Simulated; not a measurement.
# TaMnB4: a trial structure relaxed

The task: take a trial cell of TaMnB4 to zero force and stress.

Computed with an electronic-structure code (DFT PBE, scalar-relativistic, plane waves, PAW, unless a step's input says otherwise).

## 1. Starting point

The structure is cubic, space group F-43m (No. 216). The conventional cell has a = 6.083 Å, b = 6.083 Å, c = 6.083 Å, α = 90.00°, β = 90.00°, γ = 90.00°. Ta (site symmetry -43m) has 12 B at 2.52 Å and 4 Mn at 2.63 Å in its first shell of neighbours. Mn (site symmetry -43m) has 12 B at 2.52 Å and 4 Ta at 2.63 Å in its first shell of neighbours. B (site symmetry 3m) is surrounded by 6 B at 2.15 Å and 3 Mn at 2.52 Å and 3 Ta at 2.52 Å.

Coordinates:

```
CELL_PARAMETERS angstrom
0.00000 3.04139 3.04139
3.04139 0.00000 3.04139
3.04139 3.04139 0.00000
ATOMIC_POSITIONS crystal
Ta 0.00000 0.00000 0.00000
Mn 0.75000 0.75000 0.75000
B 0.87449 0.37517 0.37517
B 0.37517 0.37517 0.87449
B 0.37517 0.37517 0.37517
B 0.37517 0.87449 0.37517
```

A structure generator made this guess: species swapped into a database cell of LaCeOs4 (F-43m, No. 216), with Ta on the La sites, Mn on the Ce sites and B on the Os sites. Its size is a rough estimate.

## 2. A first look at the guess

File input.yaml:

```yaml
crystal:
  lattice:
    - [0.0, 3.04139122, 3.04139122]
    - [3.04139122, 0.0, 3.04139122]
    - [3.04139122, 3.04139122, 0.0]
  atoms:
    - { symbol: Ta, position: [0.0, 0.0, 0.0] }
    - { symbol: Mn, position: [0.75, 0.75, 0.75], spin: 4.0 }
    - { symbol: B, position: [0.87448913, 0.37517029, 0.37517029] }
    - { symbol: B, position: [0.37517029, 0.37517029, 0.87448913] }
    - { symbol: B, position: [0.37517029, 0.37517029, 0.37517029] }
    - { symbol: B, position: [0.37517029, 0.87448913, 0.37517029] }
basis:
  ecutwfc: 420
kpoints:
  mp_grid: { grid: [6, 6, 6] }
hamiltonian:
  xc: pbe
scf:
  occupations: { method: gaussian, width: 0.1 }
  lower_state_search: "off"
output:
  forces: true
  stress: true
  eigenvalues: true
  populations: true
magnetization:
  spin_polarized: true
```

The run is started by

```sh
> dft run input.yaml --threads 1 --pin off --max-ram 2560MiB --backend cpu --events-out ev --progress --plain --runs-dir out
```

Log, shortened:

```text
Warning: RAYON_NUM_THREADS=1 ignored (pool sized by the plan → 1); use --threads N
[...]
Pseudopotentials: kind: paw
Pseudopotential: Ta, paw, valence charge 13, recommended cutoff 420 eV (normal), Ta.paw
Pseudopotential: Mn, paw, valence charge 15, recommended cutoff 420 eV (normal), Mn.paw
Pseudopotential: B, paw, valence charge 3, recommended cutoff 420 eV (normal), B.paw
Functional definition: PBE
[...]
Crystal: 6 atoms, lattice volume = 56.266 Å³
Basis set: ecut = 420 eV, 1067 PW (Γ), exchange–correlation on 60×60×60 points (8 copies of the dense FFT grid, shifted against one another)
Bands: 28, of which v1, the nominal top of the filled ones, is band 20 counted from 1 (19 counted from 0)
Symmetry: 24 space group operations
[...]
  atom   3  B      0.01478384    -0.01478384    -0.01478384
  atom   4  B     -0.01478384    -0.01478384     0.01478384
  atom   5  B      0.01478384     0.01478384     0.01478384
  atom   6  B     -0.01478384     0.01478384    -0.01478384
[...]
--- Stress (GPa, compression-positive) ---
      -23.334466       0.000000       0.000000
        0.000000     -23.334466      -0.000000
       -0.000000      -0.000000     -23.334466
  P = ⅓ Tr σ = -23.3345 GPa (-233.345 kbar)
--- Band table (eV; the first three rows and the last of 32) ---
[...]
--- Löwdin populations: 6 sites ---
  site symbol       q [e]    m [muB]
     0     Ta     12.4471     0.0595
     1     Mn     14.2683     2.0906
     2      B      3.2821     0.0194
     3      B      3.2821     0.0194
     4      B      3.2821     0.0194
     5      B      3.2821     0.0194
  spilling = 0.003900 (of n_electrons = 40.000000)
```

Run time: 4.1 s. Hardware: 1 thread of Intel Xeon 6975P-C (Granite Rapids), shared host; peak memory 0.43 GiB.

Site by site:

```csv
atom,moment in the atom's sphere (μB),Löwdin electrons
Ta1,0.03,12.45
Mn2,2.01,14.27
B3,0.02,3.28
B4,0.02,3.28
B5,0.02,3.28
B6,0.02,3.28
```

The Löwdin counts miss 0.16 of the 40 electrons, which the atomic orbitals do not span, so they are no charges.

From the probe: pressure -23.3 GPa, largest force 0.03 eV/Å, gap on this mesh none (metal). A cheap, loose relaxation comes first.

(Continued in part 2 of 3.)
